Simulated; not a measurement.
# Pb: stress in a strained cell

Pb is deformed so: equal xy, yz and zx engineering shear strains of +3 %. What stress and forces result, by LAPW, PAW and all-electron datasets made for the crystal?

Computed with an electronic-structure code (DFT PBE, scalar-relativistic, unless a step's input says otherwise).

### 1 The structure to begin with

The structure is hexagonal, space group P6_3/mmc (No. 194). Conventional cell: a = 3.480 Å, b = 3.480 Å, c = 5.590 Å, α = 90.00°, β = 90.00°, γ = 120.00°. Pb (site symmetry -6m2) has 12 Pb at 3.44 to 3.48 Å as nearest neighbours.

As a file:

```cif
data_structure
_symmetry_space_group_name_H-M 'P6_3/mmc'
_symmetry_Int_Tables_number 194
_cell_length_a 3.4800
_cell_length_b 3.4800
_cell_length_c 5.5900
_cell_angle_alpha 90.000
_cell_angle_beta 90.000
_cell_angle_gamma 120.000
_cell_volume 58.63
loop_
_atom_site_label
_atom_site_type_symbol
_atom_site_symmetry_multiplicity
_atom_site_Wyckoff_symbol
_atom_site_fract_x
_atom_site_fract_y
_atom_site_fract_z
_atom_site_occupancy
Pb1 Pb 2 c 0.33333 0.66667 0.25000 1
```

The file gives the conventional cell by its symmetry; the runs use the cell typed in the input.

Atoms are numbered in the order of the input: Pb1, Pb2.

### 2 The deformed structure

Space group P6_3/mmc before, P-1 after.

### 3 Full-potential LAPW

input.yaml

```yaml
crystal:
  lattice:
    - [3.4800006906, 0.0522000104, 0.0522000104]
    - [-1.6947938102, 2.987668998, 0.0191065299]
    - [0.08385, 0.08385, 5.59]
  atoms:
    - { symbol: Pb, position: [0.3333333333, 0.6666666667, 0.25] }
    - { symbol: Pb, position: [0.6666666667, 0.3333333333, 0.75] }
kpoints:
  mp_grid: { grid: [12, 12, 7] }
  band_path:
    path:
      - [0.0, 0.0, 0.0]
      - [0.0, -0.5, 0.0]
      - [0.0, 0.0, 0.5]
      - [0.0, 0.0, 0.0]
      - [-0.5, 0.0, 0.0]
      - [-0.5, 0.5, -0.5]
      - [0.0, 0.0, 0.0]
      - [-0.5, 0.0, -0.5]
      - [-0.5, 0.5, 0.0]
    npoints: 5
scf:
  occupations: { method: fermi_dirac, width: 0.05 }
hamiltonian:
  xc: pbe
  pseudopotentials: { kind: all_electron, lapw: { basis_error: 0.0005 } }
output:
  forces: true
  stress: true
  eigenvalues: true
```

Run with:

```
dft run input.yaml --threads 1 --pin off --max-ram 3072MiB --backend cpu --events-out ev --progress --plain --runs-dir out
```

The program printed:

```text
LAPW: plane waves up to 6.891 Å⁻¹, error target 5.0e-4 eV per atom; small_component_spin mean_spin; Pb in spheres of 1.695 Å, 36 of its electrons in bands, Dirac shells []
Engine: dft
Pseudopotentials: kind: all_electron
Pseudopotential: Pb, LAPW, valence charge 36, Koelling and Harmon's equation, gaussian nucleus
Functional definition: PBE
  parameter kappa = 0.804
  parameter beta = 0.06672455060314922
  exchange = pbe_x(kappa = kappa, mu = beta*pi^2/3)
  correlation = pbe_c(beta = beta)
Crystal: 2 atoms, lattice volume = 58.588 Å³
Basis set: ecut = 180.93802754719846 eV, 315 PW (Γ), exchange–correlation at level 2
Bands: 44, of which v1, the nominal top of the filled ones, is band 36 counted from 1 (35 counted from 0)
Symmetry: 2 space group operations
Space group: P-1 (ITA 2), of the structure as read, at distance tolerance 3.9e-5 Å
k-points: 506 of 1008
Non-local potential: Pb, projectors of the file, none
Initial density: superposition of atomic densities (chi_scale 0.1, normalization cell)
Initial wavefunctions: plane waves of lowest kinetic energy (no species holds an atomic orbital)
Functional: x = pbe(κ = 0.804, μ = 0.2195149727645171), c = pbe(β = 0.06672455060314922)
iter 1 solved again at ethr=8.90e-6 eV; its pass at ethr=1.00e-1 eV (dr2=6.41e-3 eV) is discarded
SCF iter   1: F=—  HF=-1136133.116149 eV  |F-HF|=—  |Δ(HF+E_count)|=         —  Δρ=3.67e-3  dr2=6.45e-3  ethr=8.90e-6  ⟨swp⟩=3.8  Hψ=146743  notcnv=0
preconditioner: auto → LDOS  [metal: Δε(μ)=0.010 eV  Ē_g=19.933 eV  σ=0.050 eV  W_gap=0.05  n_scr=22 (ndim 8)  ℏωp=25.7 eV  f_vac=0.021  D(μ)=1.23/eV (n_scr^D=2)  β→1.0]
iter 2 solved again at ethr=6.73e-7 eV; its pass at ethr=8.90e-6 eV (dr2=4.84e-4 eV) is discarded
SCF iter   2: F=—  HF=-1136133.106922 eV  |F-HF|=—  |Δ(HF+E_count)|=   9.23e-3  Δρ=1.13e-3  dr2=4.85e-4  ethr=6.73e-7  ⟨swp⟩=2.0  Hψ=114554  notcnv=0
SCF iter   3: F=—  HF=-1136133.091474 eV  |F-HF|=—  |Δ(HF+E_count)|=   1.54e-2  Δρ=7.92e-4  dr2=2.74e-4  ethr=6.73e-7  ⟨swp⟩=3.0  Hψ=72491  notcnv=0
SCF iter   4: F=—  HF=-1136133.090655 eV  |F-HF|=—  |Δ(HF+E_count)|=   8.20e-4  Δρ=2.90e-4  dr2=3.65e-5  ethr=3.80e-7  ⟨swp⟩=2.0  Hψ=65402  notcnv=0
SCF iter   5: F=—  HF=-1136133.090654 eV  |F-HF|=—  |Δ(HF+E_count)|=   3.60e-7  Δρ=7.82e-5  dr2=2.54e-6  ethr=5.06e-8  ⟨swp⟩=2.8  Hψ=66306  notcnv=0
SCF iter   6: F=-1136133.090659 eV  HF=-1136133.090658 eV  |F-HF|=5.89e-8  |Δ(HF+E_count)|=   4.23e-6  Δρ=9.52e-6  dr2=3.65e-8  ethr=3.53e-9  ⟨swp⟩=3.0  Hψ=67325  notcnv=0
SCF 1 converged in 6 iterations: F = -1136133.090659 eV  dr2 = 3.65e-8
NSCF: frozen V_eff on 41 k-points
SCF converged after 6 iterations
Free energy (F): -1136133.090659 eV
Harris-Foulkes:  -1136133.090658 eV  (|F-HF|=5.89e-8)
Internal energy: -1136133.080396 eV  (E = F + TS)
E sigma→0 (E₀):  -1136133.085527 eV
Entropy (-TS):   -0.010263 eV (-5.132 meV/atom)
Fermi energy:    16.325253 eV
--- Per-component energies (eV) ---
  E_band       = -4344.394064
  E_kinetic    = 1309945.057258
  E_xc         = -21161.862932
  E_electrostatic = -2424916.274722  (all electrons and nuclei)
  E_smearing   = -0.010263  (= −TS)
  E_closure    = 0.000000  (closes the sum)
  E_atoms      = -1136126.086703  (free atoms, spherical and without spin; not in F)
  Σ components = -1136133.090659   (vs F -1136133.090659, Δ=0.00e0)
  Basis errors (estimates in eV, not in F): energy 1.1e-4 per atom: plane waves 1.1e-4 (5.5e-5 summed), levels above the bands 6.6e-95, relativity 5.7e-9, radial functions 1.8e-6, core shells 3.1e-9; eigenvalues (radial functions only) 1.3e-5; not estimated: angular momenta, meshes, grids; target (lapw.basis_error) 5.0e-4; muffin-tin radii Pb 1.695 Å
--- Forces (eV/Å), atoms counted from 1 ---
  atom   1  Pb    -0.01038166     0.00137570     0.00679306
  atom   2  Pb     0.01038166    -0.00137570    -0.00679306
  max |Σ_I F_I| component: 0.00e0 eV/Å
--- Stress (GPa, compression-positive) ---
        3.863069      -0.391439      -0.436223
       -0.391439       3.963556      -0.451962
       -0.436223      -0.451962       4.555886
  P = ⅓ Tr σ = 4.1275 GPa (41.275 kbar)
--- Band table (eV; the first three rows and the last of 506) ---
  k-point 0: bands = ["-123.3127", "-123.3126", "-112.3424", "-112.3424", "-112.3424", "-112.3424", "-112.3411", "-112.3411", "-112.3407", "-112.3407", "-112.3403", "-112.3403", "-112.3390", "-112.3390", "-112.3390", "-112.3390", "-65.1525", "-65.1503", "-65.1475", "-65.1470", "-65.1467", "-65.1441", "-0.8083", "-0.7666", "-0.7599", "-0.7348", "-0.7128", "-0.6918", "-0.6734", "-0.6720", "-0.4846", "-0.4745", "4.3557", "8.3513", "12.0092", "21.7157", "22.1028", "23.5450", "24.0018", "24.5050", "25.1903", "25.4284", "27.6268", "28.5075"]
  k-point 1: bands = ["-123.3127", "-123.3126", "-112.3424", "-112.3424", "-112.3424", "-112.3424", "-112.3411", "-112.3411", "-112.3407", "-112.3407", "-112.3403", "-112.3403", "-112.3390", "-112.3390", "-112.3390", "-112.3390", "-65.1524", "-65.1504", "-65.1475", "-65.1469", "-65.1467", "-65.1443", "-0.8053", "-0.7792", "-0.7556", "-0.7387", "-0.7274", "-0.6962", "-0.6571", "-0.6480", "-0.4891", "-0.4787", "4.4604", "7.8531", "12.7262", "21.7918", "22.1823", "23.1534", "23.4841", "23.9144", "25.2203", "25.4840", "27.3049", "28.1159"]
  k-point 2: bands = ["-123.3127", "-123.3126", "-112.3424", "-112.3424", "-112.3424", "-112.3424", "-112.3411", "-112.3411", "-112.3407", "-112.3407", "-112.3403", "-112.3403", "-112.3390", "-112.3390", "-112.3390", "-112.3390", "-65.1520", "-65.1506", "-65.1473", "-65.1468", "-65.1466", "-65.1448", "-0.7999", "-0.7883", "-0.7593", "-0.7470", "-0.7403", "-0.7113", "-0.6199", "-0.6064", "-0.5032", "-0.4922", "4.7754", "6.9219", "14.3111", "20.8487", "22.0093", "22.4068", "23.2306", "23.6603", "25.3248", "25.6158", "26.8455", "27.5043"]
  k-point 505: bands = ["-123.3126", "-123.3126", "-112.3424", "-112.3424", "-112.3424", "-112.3424", "-112.3411", "-112.3411", "-112.3407", "-112.3407", "-112.3403", "-112.3403", "-112.3390", "-112.3390", "-112.3390", "-112.3390", "-65.1522", "-65.1516", "-65.1502", "-65.1497", "-65.1461", "-65.1455", "-0.8541", "-0.8503", "-0.8024", "-0.7911", "-0.6586", "-0.5916", "-0.4872", "-0.4610", "-0.4513", "-0.4386", "8.7286", "9.0880", "12.3973", "12.8268", "19.0830", "19.4835", "19.8157", "20.4934", "23.0337", "23.0914", "25.0937", "25.4785"]
```

It took 2 min on 1 thread of Intel Xeon Platinum 8488C (Sapphire Rapids), shared host; peak memory 1.5 GiB.

In short: pressure 4.13 GPa; no gap; largest force 0.012 eV/Å.

### 4 PAW on the default files

input.yaml

```yaml
crystal:
  lattice:
    - [3.4800006906, 0.0522000104, 0.0522000104]
    - [-1.6947938102, 2.987668998, 0.0191065299]
    - [0.08385, 0.08385, 5.59]
  atoms:
    - { symbol: Pb, position: [0.3333333333, 0.6666666667, 0.25] }
    - { symbol: Pb, position: [0.6666666667, 0.3333333333, 0.75] }
kpoints:
  mp_grid: { grid: [12, 12, 7] }
scf:
  occupations: { method: fermi_dirac, width: 0.05 }
hamiltonian:
  xc: pbe
  pseudopotentials: { kind: paw }
output:
  forces: true
  stress: true
  eigenvalues: true
  efg: { contact_densities: true }
  write_density: true
  write_potential: true
  elf: true
  volumetric_format: npy
```

Run with:

```
dft run input.yaml --threads 1 --pin off --max-ram 3072MiB --backend cpu --events-out ev --progress --plain --runs-dir out
```

The program printed:

```text
Pb: output.efg is read without spin–orbit coupling, which moves field gradients at and beside such atoms by some per cent and up to a factor of two; PAW files take it under magnetization.noncollinear and magnetization.spin_orbit
[... 1 set-up line as earlier in the session ...]
Pseudopotentials: kind: paw
Pseudopotential: Pb, paw, valence charge 14, recommended cutoff 420 eV (normal)
[... 5 set-up lines as earlier in the session ...]
Crystal: 2 atoms, lattice volume = 58.588 Å³
Basis set: ecut = 420 eV, 1135 PW (Γ), exchange–correlation on 48×48×80 points (8 copies of the dense FFT grid, shifted against one another)
Bands: 18, of which v1, the nominal top of the filled ones, is band 14 counted from 1 (13 counted from 0)
[... 2 set-up lines as earlier in the session ...]
k-points: 506 of 1008
Non-local potential: Pb, projectors of the file, l = 0: 2, l = 1: 2, l = 2: 2, l = 3: 2
PAW form: soft (Blöchl's): semilocal exchange-correlation on the pseudo side does not see the compensation charge
PAW one-centre angular grid: Pb, 590 points (default); XC on 64 Gauss nodes
Initial density: superposition of atomic densities (neutral atoms: chi_scale 0, normalization atom), corrected by the library's trained network
Initial wavefunctions: pseudopotential atomic-orbital guess
[... 1 set-up line as earlier in the session ...]
SCF iter   1: F=—  HF=-23812.723839 eV  |F-HF|=—  |Δ(HF+E_count)|=         —  Δρ=6.97e-4  dr2=2.10e-4  ethr=1.77e-3  ⟨swp⟩=6.2  Hψ=44332  notcnv=0
preconditioner: auto → Kerker (q_TF=auto, 2.412 Å⁻¹)  [metal: Δε(μ)=0.005 eV  Ē_g=16.926 eV  σ=0.050 eV  W_gap=0.02  n_scr=22 (ndim 8)  ℏωp=25.7 eV  f_vac=0.000  D(μ)=1.25/eV (n_scr^D=2)]
SCF iter   2: F=—  HF=-23812.722257 eV  |F-HF|=—  |Δ(HF+E_count)|=   1.58e-3  Δρ=5.31e-4  dr2=1.36e-4  ethr=7.50e-7  ⟨swp⟩=2.2  Hψ=20810  notcnv=0  defer=5
SCF iter   3: F=—  HF=-23812.722287 eV  |F-HF|=—  |Δ(HF+E_count)|=   2.99e-5  Δρ=2.37e-4  dr2=3.26e-5  ethr=4.86e-7  ⟨swp⟩=2.1  Hψ=16185  notcnv=0  defer=5
SCF iter   4: F=—  HF=-23812.722293 eV  |F-HF|=—  |Δ(HF+E_count)|=   6.18e-6  Δρ=1.30e-4  dr2=7.96e-6  ethr=1.16e-7  ⟨swp⟩=2.0  Hψ=16151  notcnv=0  defer=5
SCF iter   5: F=—  HF=-23812.722297 eV  |F-HF|=—  |Δ(HF+E_count)|=   3.45e-6  Δρ=8.94e-5  dr2=3.19e-6  ethr=2.84e-8  ⟨swp⟩=2.0  Hψ=10268  notcnv=0  defer=5
SCF iter   6: F=—  HF=-23812.722296 eV  |F-HF|=—  |Δ(HF+E_count)|=   9.15e-7  Δρ=4.72e-5  dr2=9.10e-7  ethr=1.14e-8  ⟨swp⟩=2.0  Hψ=15957  notcnv=0  defer=5
SCF iter   7: F=-23812.722295 eV  HF=-23812.722295 eV  |F-HF|=3.24e-9  |Δ(HF+E_count)|=   4.52e-7  Δρ=3.39e-6  dr2=6.60e-9  ethr=3.57e-10  ⟨swp⟩=8.6  Hψ=64558  notcnv=0
SCF 1 converged in 7 iterations: F = -23812.722295 eV  dr2 = 6.60e-9
SCF converged after 7 iterations
Free energy (F): -23812.722295 eV
Harris-Foulkes:  -23812.722295 eV  (|F-HF|=3.24e-9)
Internal energy: -23812.712028 eV  (E = F + TS)
E sigma→0 (E₀):  -23812.717162 eV
Entropy (-TS):   -0.010267 eV (-5.134 meV/atom)
Fermi energy:    11.462114 eV
--- Per-component energies (eV) ---
  E_band       = -59.955186
  E_kinetic    = 579.329222
  E_local      = -1985.163497  (includes V_loc(G=0)·N_el)
  E_nonlocal   = 699.221520
  E_hartree    = 791.261487
  E_xc         = -442.153690
  E_vxc        = -265.831926  (∫ρ·V_xc dr)
  E_paw        = -20811.459245  (= ΣΔE_a)
  E_vpaw       = -670.029392  (= ΣTr[D̂ρ^β])
  E_aug_tail   = 0.000093  (compensation charges beyond the density's cutoff)
  E_ewald      = -2643.747918
  E_smearing   = -0.010267  (= −TS)
  E_closure    = -0.000000  (closes the sum)
  Σ components = -23812.722295   (vs F -23812.722295, Δ=0.00e0)
--- Forces (eV/Å), atoms counted from 1 ---
  atom   1  Pb    -0.01037797     0.00137083     0.00680221
  atom   2  Pb     0.01037797    -0.00137083    -0.00680221
  max |Σ_I F_I| component: 0.00e0 eV/Å
--- Stress (GPa, compression-positive) ---
        3.854176      -0.391202      -0.435868
       -0.391202       3.954431      -0.451612
       -0.435868      -0.451612       4.549356
  P = ⅓ Tr σ = 4.1193 GPa (41.193 kbar)
--- PAW observables at the nuclei: V_zz in 10²¹ V/m², potentials from the cell's mean, atoms counted from 1 ---
  atom   1  Pb V_zz =    +3.821291   η = 0.7541   by run symmetry: allowed
            electrostatic potential = -17482.784813 V   contact ρ = 16532457.659065 e/Å³
  atom   2  Pb V_zz =    +3.821291   η = 0.7541   by run symmetry: allowed
            electrostatic potential = -17482.784813 V   contact ρ = 16532457.659065 e/Å³
--- Band table (eV; the first three rows and the last of 506) ---
  k-point 0: bands = ["-5.6701", "-5.6283", "-5.6216", "-5.5965", "-5.5745", "-5.5535", "-5.5351", "-5.5336", "-5.3462", "-5.3361", "-0.5077", "3.4888", "7.1460", "16.8527", "17.2398", "18.6819", "19.1387", "19.6423"]
  k-point 1: bands = ["-5.6670", "-5.6409", "-5.6173", "-5.6004", "-5.5890", "-5.5579", "-5.5188", "-5.5097", "-5.3507", "-5.3403", "-0.4030", "2.9904", "7.8631", "16.9289", "17.3193", "18.2899", "18.6211", "19.0513"]
  k-point 2: bands = ["-5.6616", "-5.6500", "-5.6210", "-5.6087", "-5.6020", "-5.5730", "-5.4816", "-5.4681", "-5.3648", "-5.3538", "-0.0879", "2.0591", "9.4480", "15.9850", "17.1465", "17.5440", "18.3677", "18.7974"]
  k-point 505: bands = ["-5.7159", "-5.7120", "-5.6642", "-5.6528", "-5.5203", "-5.4533", "-5.3488", "-5.3226", "-5.3129", "-5.3001", "3.8660", "4.2255", "7.5342", "7.9637", "14.2200", "14.6201", "14.9526", "15.6304"]
```

Wall time 26 s (1 thread of Intel Xeon Platinum 8488C (Sapphire Rapids), shared host); peak memory 0.72 GiB.

This run gives: pressure 4.12 GPa; no gap; largest force 0.012 eV/Å; Vzz Pb1 3.82 (η = 0.75) (10²¹ V/m²).

Density in a lattice plane of the grid's cell (edges 3.48 and 5.59 Å, at 0.333 of the third edge), which holds Pb.

Values in e/Å³, 12 rows by 8 columns:
```
0.14 0.09 0.10 0.21 0.52 0.92 0.76 0.34
0.26 0.12 0.15 0.47 2.02 4.71 3.80 1.17
0.37 0.14 0.18 0.66 3.52 9.33 7.56 2.15
0.29 0.12 0.14 0.43 1.86 4.61 3.97 1.29
0.16 0.09 0.10 0.19 0.46 0.88 0.81 0.39
0.11 0.10 0.10 0.11 0.14 0.18 0.17 0.14
0.15 0.20 0.19 0.14 0.10 0.09 0.10 0.11
0.28 0.44 0.41 0.24 0.13 0.09 0.09 0.14
0.35 0.61 0.57 0.31 0.15 0.10 0.10 0.16
0.25 0.39 0.38 0.23 0.13 0.09 0.09 0.13
0.13 0.17 0.17 0.14 0.11 0.10 0.09 0.10
0.09 0.09 0.10 0.12 0.15 0.18 0.16 0.12
```
Columns run along the first of these edges and rows up along the second, over one cell in 8 and 12 even steps from the bottom left corner. Atoms in the plane (fractional): Pb at (0.67, 0.75).

ELF in the same plane.

Ten even steps from '0' (0.00) to '9' (0.41):
```
54445678899876
75446789999998
86457899645799
86557996100389
87557994000169
87557996200279
86556899644799
75445789999998
54444578899887
55544456777765
56666555555555
78887765444456
88988875444567
89999876544567
89999876544567
89999876544567
78888775544456
67887665444445
55666555555544
44444556777764
```
Columns run along the first of these edges and rows up along the second, over one cell in 14 and 20 even steps from the bottom left corner. Atoms in the plane (fractional): Pb at (0.67, 0.75).

Both are smooth fields of the valence electrons: close to the nuclei they are not physical.

(Continued in part 2 of 2.)
